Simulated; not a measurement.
# Fe3Se4: a trial structure relaxed, part 3 of 3

Aim: relax Fe3Se4 from this start, structure reported for this formula (C2/m, No. 12), and see where it ends.

DFT PBE, scalar-relativistic, plane waves, PAW. The steps go on from the part before.

### 4 Full relaxation

The input, input.yaml:

```yaml
crystal:
  lattice:
    - [6.1432442943, -1.7125179811, 0.0]
    - [6.1432442943, 1.7125179811, 0.0]
    - [-2.7263150234, 0.0, 5.4364920341]
  atoms:
    - { symbol: Fe, position: [0.7610932712, 0.7610932712, 0.809487247], spin: 1.62 }
    - { symbol: Fe, position: [0.2389067288, 0.2389067288, 0.190512753], spin: 1.62 }
    - { symbol: Fe, position: [0.5, 0.5, 0.5], spin: 1.62 }
    - { symbol: Se, position: [0.6068784754, 0.6068784754, 0.9408560396] }
    - { symbol: Se, position: [0.3931215246, 0.3931215246, 0.0591439604] }
    - { symbol: Se, position: [0.1364835449, 0.1364835449, 0.4785362032] }
    - { symbol: Se, position: [0.8635164551, 0.8635164551, 0.5214637968] }
basis:
  ecutwfc: 420
kpoints:
  mp_grid: { grid: [12, 12, 8] }
hamiltonian:
  xc: pbe
scf:
  occupations: { method: gaussian, width: 0.1 }
output:
  forces: true
  stress: true
  eigenvalues: true
  populations: true
magnetization:
  spin_polarized: true
relax:
  adjacent_minimum: "off"
  f_tol: 0.01
  max_steps: 80
  cell: { stress_tol: 0.05 }
```

Launch:

```console
$ dft run input.yaml --threads 4 --pin off --max-ram 10240MiB --backend cpu --events-out ev --progress --plain --runs-dir out
```

Log:

```text
Warning: RAYON_NUM_THREADS=4 ignored (pool sized by the plan → 4); use --threads N
Engine: dft, x86_64-unknown-linux-gnu
Pseudopotentials: kind: paw
Pseudopotential: Fe, paw, valence charge 16, recommended cutoff 420 eV (normal), Fe.paw
Pseudopotential: Se, paw, valence charge 16, recommended cutoff 420 eV (normal), Se.paw
Functional definition: PBE
  parameter kappa = 0.804
  parameter beta = 0.06672455060314922
  exchange = pbe_x(kappa = kappa, mu = beta*pi^2/3)
  correlation = pbe_c(beta = beta)
Crystal: 7 atoms, lattice volume = 114.388 Å³
Basis set: ecut = 420 eV, 2243 PW (Γ), exchange–correlation on 90×90×90 points (8 copies of the dense FFT grid, shifted against one another)
Bands: 71, of which v1, the nominal top of the filled ones, is band 56 counted from 1 (55 counted from 0)
Symmetry: 4 space group operations
Space group: C2/m (ITA 12), of the structure as read, at distance tolerance 4.9e-5 Å
Magnetic group: BNS 12.58 (UNI 65), of the structure as read, at distance tolerance 4.9e-5 Å
k-points: 320 of 1152
Non-local potential: Fe, projectors of the file, l = 0: 3, l = 1: 2, l = 2: 3, l = 3: 1
Non-local potential: Se, projectors of the file, l = 0: 2, l = 1: 2, l = 2: 3, l = 3: 1
PAW form: soft (Blöchl's): semilocal exchange-correlation on the pseudo side does not see the compensation charge
PAW one-centre angular grid: Fe, 590 points (default); XC on 64 Gauss nodes
PAW one-centre angular grid: Se, 590 points (default); XC on 64 Gauss nodes
Initial density: superposition of atomic densities (chi_scale 0.1, normalization cell, long waves kept (reshape's long-wave potential 0.02 eV rms))
Starting moments: Σ|m| = 4.86 μB on 3 of 7 sites
Initial wavefunctions: pseudopotential atomic-orbital guess
Functional: x = pbe(κ = 0.804, μ = 0.2195149727645171), c = pbe(β = 0.06672455060314922)
SCF iter   1: F=—  HF=-35315.255078 eV  |F-HF|=—  |Δ(HF+E_count)|=         —  Δρ=4.16e-2 (↑4.16e-2 ↓3.18e-2)  dr2=9.36e0  dr2_m=2.31e-1  M=4.621 μB ∫|m|=5.032 μB  β_m=0.30  ethr=3.10e-3  ⟨swp⟩=5.2  Hψ=147304  notcnv=0  defer=173
Mixer restart at iter 1: flushing history
preconditioner: auto → Kerker (q_TF=auto, 2.719 Å⁻¹)  [metal: Δε(μ)=0.001 eV  Ē_g=8.844 eV  σ=0.100 eV  W_gap=0.00  n_scr=38 (ndim 8)  ℏωp=24.1 eV  f_vac=0.005  D(μ)=8.32/eV (n_scr^D=88)]
spin=Collinear: Kerker preconditioning applied to the charge; magnetization (m = ρ↑ − ρ↓) channel mixes plain (no charge-response kernel on spin).
SCF iter   2: F=—  HF=-35317.954254 eV  |F-HF|=—  |Δ(HF+E_count)|=    2.70e0  Δρ=2.66e-2 (↑2.66e-2 ↓2.53e-2)  dr2=5.45e0  dr2_m=1.04e-1  M=4.559 μB ∫|m|=4.990 μB  β_m=0.57  ethr=3.10e-3  ⟨swp⟩=2.9  Hψ=65112  notcnv=0  defer=4830
SCF iter   3: F=—  HF=-35319.651380 eV  |F-HF|=—  |Δ(HF+E_count)|=    1.70e0  Δρ=1.59e-2 (↑1.31e-2 ↓1.59e-2)  dr2=2.24e0  dr2_m=1.33e-2  M=4.363 μB ∫|m|=4.867 μB  β_m=0.59  ethr=3.10e-3  ⟨swp⟩=2.2  Hψ=63200  notcnv=0  defer=4830
SCF iter   4: F=—  HF=-35318.637350 eV  |F-HF|=—  |Δ(HF+E_count)|=    1.01e0  Δρ=1.56e-2 (↑1.56e-2 ↓8.87e-3)  dr2=4.51e-1  dr2_m=2.57e-2  M=4.264 μB ∫|m|=4.754 μB  β_m=0.72  ethr=2.00e-3  ⟨swp⟩=3.0  Hψ=70266  notcnv=0  defer=4921
SCF iter   5: F=—  HF=-35319.265094 eV  |F-HF|=—  |Δ(HF+E_count)|=   6.28e-1  Δρ=8.85e-3 (↑8.85e-3 ↓7.80e-3)  dr2=2.65e-1  dr2_m=5.90e-3  M=4.340 μB ∫|m|=4.782 μB  β_m=0.86  ethr=4.02e-4  ⟨swp⟩=2.6  Hψ=64402  notcnv=0  defer=4990
SCF iter   6: F=—  HF=-35319.380461 eV  |F-HF|=—  |Δ(HF+E_count)|=         —  Δρ=1.29e-2 (↑9.16e-3 ↓1.29e-2)  dr2=2.43e-2  dr2_m=1.22e-1  M=4.454 μB ∫|m|=4.873 μB  β_m=1.00  ethr=2.37e-4  ⟨swp⟩=2.4  Hψ=84419  notcnv=0  defer=4990
Mixer restart at iter 6: flushing history
SCF iter   7: F=—  HF=-35319.373475 eV  |F-HF|=—  |Δ(HF+E_count)|=   6.99e-3  Δρ=7.67e-3 (↑7.67e-3 ↓3.99e-3)  dr2=1.55e-2  dr2_m=3.32e-2  M=4.507 μB ∫|m|=4.935 μB  β_m=0.86  ethr=4.46e-5  ⟨swp⟩=2.1  Hψ=92405  notcnv=0  defer=4912
SCF iter   8: F=—  HF=-35319.370154 eV  |F-HF|=—  |Δ(HF+E_count)|=   3.32e-3  Δρ=8.29e-3 (↑1.38e-3 ↓8.29e-3)  dr2=1.00e-1  dr2_m=1.52e-2  M=4.500 μB ∫|m|=4.932 μB  β_m=0.91  ethr=1.38e-5  ⟨swp⟩=2.0  Hψ=85980  notcnv=0  defer=4910
SCF iter   9: F=—  HF=-35319.371904 eV  |F-HF|=—  |Δ(HF+E_count)|=   1.75e-3  Δρ=7.30e-3 (↑7.30e-3 ↓1.82e-3)  dr2=5.36e-2  dr2_m=9.31e-3  M=4.507 μB ∫|m|=4.936 μB  β_m=0.39  ethr=1.38e-5  ⟨swp⟩=2.6  Hψ=87644  notcnv=0  defer=4912
SCF iter  10: F=—  HF=-35319.363198 eV  |F-HF|=—  |Δ(HF+E_count)|=   8.71e-3  Δρ=2.21e-3 (↑2.21e-3 ↓1.16e-3)  dr2=2.46e-3  dr2_m=2.48e-3  M=4.502 μB ∫|m|=4.931 μB  β_m=0.66  ethr=1.38e-5  ⟨swp⟩=2.0  Hψ=91458  notcnv=0  defer=4884
SCF iter  11: F=—  HF=-35319.362691 eV  |F-HF|=—  |Δ(HF+E_count)|=   5.07e-4  Δρ=9.01e-4 (↑8.34e-4 ↓9.01e-4)  dr2=2.19e-3  dr2_m=2.22e-4  M=4.495 μB ∫|m|=4.920 μB  β_m=0.83  ethr=2.19e-6  ⟨swp⟩=2.5  Hψ=81783  notcnv=0  defer=4886
SCF iter  12: F=—  HF=-35319.363274 eV  |F-HF|=—  |Δ(HF+E_count)|=   5.84e-4  Δρ=4.63e-4 (↑3.34e-4 ↓4.63e-4)  dr2=7.33e-4  dr2_m=7.76e-6  M=4.492 μB ∫|m|=4.915 μB  β_m=0.72  ethr=1.96e-6  ⟨swp⟩=2.0  Hψ=77553  notcnv=0  defer=4888
SCF iter  13: F=—  HF=-35319.363146 eV  |F-HF|=—  |Δ(HF+E_count)|=   1.28e-4  Δρ=1.63e-4 (↑1.16e-4 ↓1.63e-4)  dr2=5.79e-5  dr2_m=9.51e-6  M=4.492 μB ∫|m|=4.914 μB  β_m=0.86  ethr=6.55e-7  ⟨swp⟩=2.3  Hψ=79935  notcnv=0  defer=4888
SCF iter  14: F=—  HF=-35319.363184 eV  |F-HF|=—  |Δ(HF+E_count)|=   3.78e-5  Δρ=1.54e-4 (↑4.59e-5 ↓1.54e-4)  dr2=3.76e-5  dr2_m=5.59e-6  M=4.492 μB ∫|m|=4.914 μB  β_m=0.93  ethr=5.17e-8  ⟨swp⟩=2.0  Hψ=69665  notcnv=0  defer=4888
SCF iter  15: F=—  HF=-35319.363185 eV  |F-HF|=—  |Δ(HF+E_count)|=   8.28e-7  Δρ=2.58e-5 (↑2.58e-5 ↓1.13e-5)  dr2=1.27e-6  dr2_m=2.23e-7  M=4.492 μB ∫|m|=4.913 μB  β_m=0.92  ethr=3.36e-8  ⟨swp⟩=2.0  Hψ=57094  notcnv=0  defer=4888
SCF iter  16: F=—  HF=-35319.363185 eV  |F-HF|=—  |Δ(HF+E_count)|=   2.61e-8  Δρ=8.52e-6 (↑7.67e-6 ↓8.52e-6)  dr2=2.54e-7  dr2_m=3.32e-8  M=4.492 μB ∫|m|=4.913 μB  β_m=0.88  ethr=1.14e-9  ⟨swp⟩=2.0  Hψ=73951  notcnv=0  defer=4887
SCF iter  17: F=—  HF=-35319.363185 eV  |F-HF|=—  |Δ(HF+E_count)|=   1.55e-8  Δρ=1.08e-5 (↑3.85e-6 ↓1.08e-5)  dr2=2.17e-7  dr2_m=3.40e-8  M=4.492 μB ∫|m|=4.913 μB  β_m=0.94  ethr=2.27e-10  ⟨swp⟩=2.0  Hψ=72858  notcnv=0  defer=4887
SCF iter  18: F=—  HF=-35319.363185 eV  |F-HF|=—  |Δ(HF+E_count)|=   3.02e-8  Δρ=9.11e-6 (↑4.33e-6 ↓9.11e-6)  dr2=5.90e-8  dr2_m=4.13e-8  M=4.492 μB ∫|m|=4.914 μB  β_m=0.88  ethr=1.94e-10  ⟨swp⟩=2.0  Hψ=73119  notcnv=0  defer=4887
SCF iter  19: F=—  HF=-35319.363185 eV  |F-HF|=—  |Δ(HF+E_count)|=   2.03e-9  Δρ=3.53e-6 (↑1.74e-6 ↓3.53e-6)  dr2=8.50e-9  dr2_m=6.54e-9  M=4.492 μB ∫|m|=4.914 μB  β_m=0.87  ethr=5.27e-11  ⟨swp⟩=2.0  Hψ=74078  notcnv=0  defer=4887
SCF iter  20: F=-35319.363185 eV  HF=-35319.363185 eV  |F-HF|=4.20e-8  |Δ(HF+E_count)|=   7.08e-9  Δρ=3.97e-6 (↑2.30e-6 ↓3.97e-6)  dr2=4.41e-8  dr2_m=1.00e-9  M=4.492 μB ∫|m|=4.914 μB  ethr=7.59e-12  ⟨swp⟩=8.2  Hψ=193182  notcnv=0
SCF 1 converged in 20 iterations: F = -35319.363185 eV  dr2 = 4.41e-8
relax step   1: F+E_penalty+E_count = -35319.36318483 eV  Δ(F+E_penalty+E_count) = +0.000e0 eV  max|allowed force component| = 2.823e-2 eV/Å  Δτ_max = 0.0000 Å  P = +0.043 GPa  Ω = 114.388 Å³  (20 SCF iters, dr2 threshold 1.00e-7 eV, accepted)
[... 20 lines left out ...]
relax step   2: F+E_penalty+E_count = -35319.36335801 eV  Δ(F+E_penalty+E_count) = -1.732e-4 eV  max|allowed force component| = 1.039e-2 eV/Å  Δτ_max = 0.0036 Å  P = +0.008 GPa  Ω = 114.458 Å³  energy of the carried Pulay correction = -1.488e-5 eV  (12 SCF iters, dr2 threshold 4.98e-8 eV, accepted)
[... 19 lines left out ...]
relax step   3: F+E_penalty+E_count = -35319.36345533 eV  Δ(F+E_penalty+E_count) = -9.732e-5 eV  max|allowed force component| = 7.663e-3 eV/Å  Δτ_max = 0.0021 Å  P = -0.004 GPa  Ω = 114.503 Å³  energy of the carried Pulay correction = -2.452e-5 eV  (13 SCF iters, dr2 threshold 2.10e-8 eV, accepted)
[... 13 lines left out ...]
relax step   4: F+E_penalty+E_count = -35319.36347933 eV  Δ(F+E_penalty+E_count) = -2.400e-5 eV  max|allowed force component| = 7.649e-3 eV/Å  Δτ_max = 0.0000 Å  P = -0.004 GPa  Ω = 114.503 Å³  stress off target by 4.02e-2 GPa  SCF on the basis re-selected at this cell (its energy is not comparable with the rows above)  (8 SCF iters)
basis re-selected at this cell: Δ(F+E_penalty+E_count) = -2.400e-5 eV, ΔP = +0.000 GPa vs the last step (what re-selecting the basis moved, of the pressure what is left beyond the Pulay correction that the steps carried, after the strain that the cell walked since its last selection, with what the two solves' SCF thresholds leave and, on support functions, any second-order correction that the steps lacked; it is no measure of the basis error at this ecutwfc). This SCF's stress stands 4.02e-2 GPa from its target on what of the cell is left free (relax.cell.stress_tol is 5.00e-2 GPa) and its largest allowed force component is 7.65e-3 eV/Å (relax.f_tol is 1.00e-2 eV/Å): within both
SCF converged after 8 iterations
Magnetization: 4.5104 μB (58.2552 up, 53.7448 down)
Absolute magnetization: 4.9353 μB (∫|ρ↑−ρ↓|, with the PAW one-centre terms)
Spin contamination: 0.1617 ħ² per cell (⟨S²⟩ above its minimum at these occupations)
Per-site moments (μB) at R_I (Å): [(1.790625327925855, 0.9747997467972462), (1.790625327925856, 0.9747997467972469), (0.8899514279283981, 0.9901565763780512), (-0.025594963017112435, 0.9747997467972462), (-0.025594963017111855, 0.9747997467972469), (-0.00041163397085274803, 1.008328431084085), (-0.00041163397085256897, 1.0083284310840863)]
Free energy (F): -35319.363479 eV
Harris-Foulkes:  -35319.363479 eV  (|F-HF|=5.09e-11)
Internal energy: -35319.334901 eV  (E = F + TS)
E sigma→0 (E₀):  -35319.349190 eV
Entropy (-TS):   -0.028579 eV (-4.083 meV/atom)
Fermi energy:    13.812087 eV
--- Per-component energies (eV) ---
  E_band       = -2099.617760
  E_kinetic    = 1530.771093
  E_local      = -16197.225198  (includes V_loc(G=0)·N_el)
  E_nonlocal   = -1716.394806
  E_hartree    = 7581.756465
  E_xc         = -770.873638
  E_vxc        = -849.107703  (∫ρ·V_xc dr)
  E_paw        = -11750.323741  (= ΣΔE_a)
  E_vpaw       = -31.174374  (= ΣTr[D̂ρ^β])
  E_aug_tail   = 0.000227  (compensation charges beyond the density's cutoff)
  E_ewald      = -13997.045303
  E_smearing   = -0.028579  (= −TS)
  E_closure    = 0.000000  (closes the sum)
  Σ components = -35319.363479   (vs F -35319.363479, Δ=0.00e0)
--- Forces (eV/Å), atoms counted from 1 ---
  atom   1  Fe    -0.00172746     0.00000000    -0.00190052
  atom   2  Fe     0.00172746    -0.00000000     0.00190052
  atom   3  Fe     0.00000000     0.00000000     0.00000000
  atom   4  Se     0.00124548     0.00000000     0.00764936
  atom   5  Se    -0.00124548    -0.00000000    -0.00764936
  atom   6  Se     0.00613655    -0.00000000     0.00123193
  atom   7  Se    -0.00613655     0.00000000    -0.00123193
  max |Σ_I F_I| component: 2.17e-19 eV/Å
--- Stress (GPa, compression-positive) ---
        0.040183      -0.000000      -0.001602
       -0.000000      -0.035763      -0.000000
       -0.001602      -0.000000      -0.017050
  P = ⅓ Tr σ = -0.0042 GPa (-0.042 kbar)
--- Band table (eV; the first three rows and the last of 640) ---
  k-point 0 ↑: bands = ["-74.2795", "-74.2769", "-73.5105", "-40.5143", "-40.5045", "-40.3448", "-40.3442", "-40.2312", "-40.2102", "-39.8231", "-39.6218", "-39.3735", "-34.6186", "-34.6139", "-34.6096", "-34.6089", "-34.6064", "-34.6057", "-34.6031", "-34.5993", "-34.5993", "-34.5990", "-34.5984", "-34.5980", "-34.5978", "-34.5974", "-34.5840", "-34.5836", "-34.5821", "-34.5811", "-34.5794", "-34.5768", "-1.8910", "0.1122", "0.2143", "0.4720", "6.4114", "6.8497", "7.1726", "9.4706", "9.6555", "9.8575", "9.9069", "10.3263", "10.6288", "11.2163", "11.3323", "11.5626", "11.6105", "11.9519", "12.0194", "12.1043", "12.2952", "12.7657", "13.3798", "13.6865", "13.7573", "13.7698", "13.9558", "14.4601", "14.9547", "15.6401", "15.6457", "18.0486", "18.4330", "18.7573", "18.8872", "20.4349", "20.9642", "21.9082", "22.0458"]
[... 3 lines left out ...]
--- Relaxed structure (3 steps of the walk, 3 accepted, 1 SCFs on fresh bases) ---
  F+E_penalty+E_count = -35319.36347933 eV   max|allowed force component| = 7.649e-3 eV/Å   (the final SCF, on the basis selected at the relaxed cell)
  cell:  # Å, volume = 114.5028 Å³
    - [6.145486749957202, -1.7121562576558957, -0.005886621318509449]
    - [6.145486749957202, 1.7121562576558957, -0.005886621318509449]
    - [-2.7325195968513194, 1.6034829252843014e-18, 5.4437134792048045]
  atoms:
    - { symbol: Fe, position: [0.7611140828055838, 0.7611140828055838, 0.8094078874582222] }
    - { symbol: Fe, position: [0.23888591719441618, 0.23888591719441618, 0.19059211254177758] }
    - { symbol: Fe, position: [0.5000000000000001, 0.5000000000000001, 0.49999999999999994] }
    - { symbol: Se, position: [0.6070856883006834, 0.6070856883006834, 0.940696809717165] }
    - { symbol: Se, position: [0.3929143116993166, 0.3929143116993166, 0.059303190282835004] }
    - { symbol: Se, position: [0.13692876531858214, 0.13692876531858214, 0.4788662684231094] }
    - { symbol: Se, position: [0.8630712346814179, 0.8630712346814179, 0.5211337315768904] }
--- Löwdin populations: 7 sites ---
  site symbol       q [e]    m [muB]
     0     Fe     15.5010     1.8306
     1     Fe     15.5010     1.8306
     2     Fe     15.6051     0.9132
     3     Se     16.1341    -0.0213
     4     Se     16.1341    -0.0213
     5     Se     16.2377     0.0159
     6     Se     16.2377     0.0159
  spilling = 0.005796 (of n_electrons = 112.000000)
```

Wall time 8.8 min (4 threads of Intel Xeon Platinum 8488C (Sapphire Rapids), shared host); peak memory 3.4 GiB.

Step by step:

| step | E - E(step 1) (eV/cell) | largest force component (eV/Å) | pressure (GPa) | volume (Å³) |
| --- | --- | --- | --- | --- |
| 1 | 0.0000 | 0.0282 | 0.04 | 114.39 |
| 2 | -0.0002 | 0.0104 | 0.01 | 114.46 |
| 3 | -0.0003 | 0.0077 | 0.00 | 114.50 |
| 4 | -0.0003 | 0.0076 | 0.00 | 114.50 |

Step 1 is the start. Step 4 repeats the geometry before it on a plane-wave basis chosen anew for that cell, so its energy need not be comparable with the rows above.

Lengths and angles in the start's conventional setting:

|  | before | after | change |
| --- | --- | --- | --- |
| a (Å) | 12.286 | 12.291 | 0.0 % |
| b (Å) | 3.425 | 3.424 | 0.0 % |
| c (Å) | 6.082 | 6.091 | +0.2 % |
| β (°) | 116.63 | 116.71 | +0.1 % |
| volume (Å³/atom) | 16.34 | 16.36 | +0.1 % |
| shortest distance (Å) | 2.363 | 2.363 | 0.0 % |
| space group (0.01 Å) | C2/m | C2/m | same |

The run keeps the 4 symmetry operations of the start, so it could not have lowered the symmetry.

Per atom:

| atom | moment in the atom's sphere (μB) | Löwdin electrons |
| --- | --- | --- |
| Fe1 | 1.79 | 15.50 |
| Fe2 | 1.79 | 15.50 |
| Fe3 | 0.89 | 15.61 |
| Se4 | -0.03 | 16.13 |
| Se5 | -0.03 | 16.13 |
| Se6 | 0.00 | 16.24 |
| Se7 | 0.00 | 16.24 |

The Löwdin counts miss 0.65 of the 112 electrons, which the atomic orbitals do not span, so they are no charges.

### 5 Results

The summary covers parts 1 to 3. Changes of volume or cell count from the first structure of part 1.

Formation energies count from the elements, computed with the same settings in runs not shown here.

| quantity | value |
| --- | --- |
| cell (conventional) | a = 12.291 Å, b = 3.424 Å, c = 6.091 Å, α = 90.00°, β = 116.71°, γ = 90.00° |
| space group | C2/m (No. 12) |
| volume | 16.36 Å³/atom |
| gap on the mesh | none (metal) |
| formation energy from the elements | -0.225 eV/atom |
| largest moment | 1.79 μB |

The space group stayed C2/m, and from the first guess the volume went from 17.70 to 16.36 Å³/atom. With -0.23 eV/atom it lies under the elements, which doesn't yet make it stable against other compounds of them.
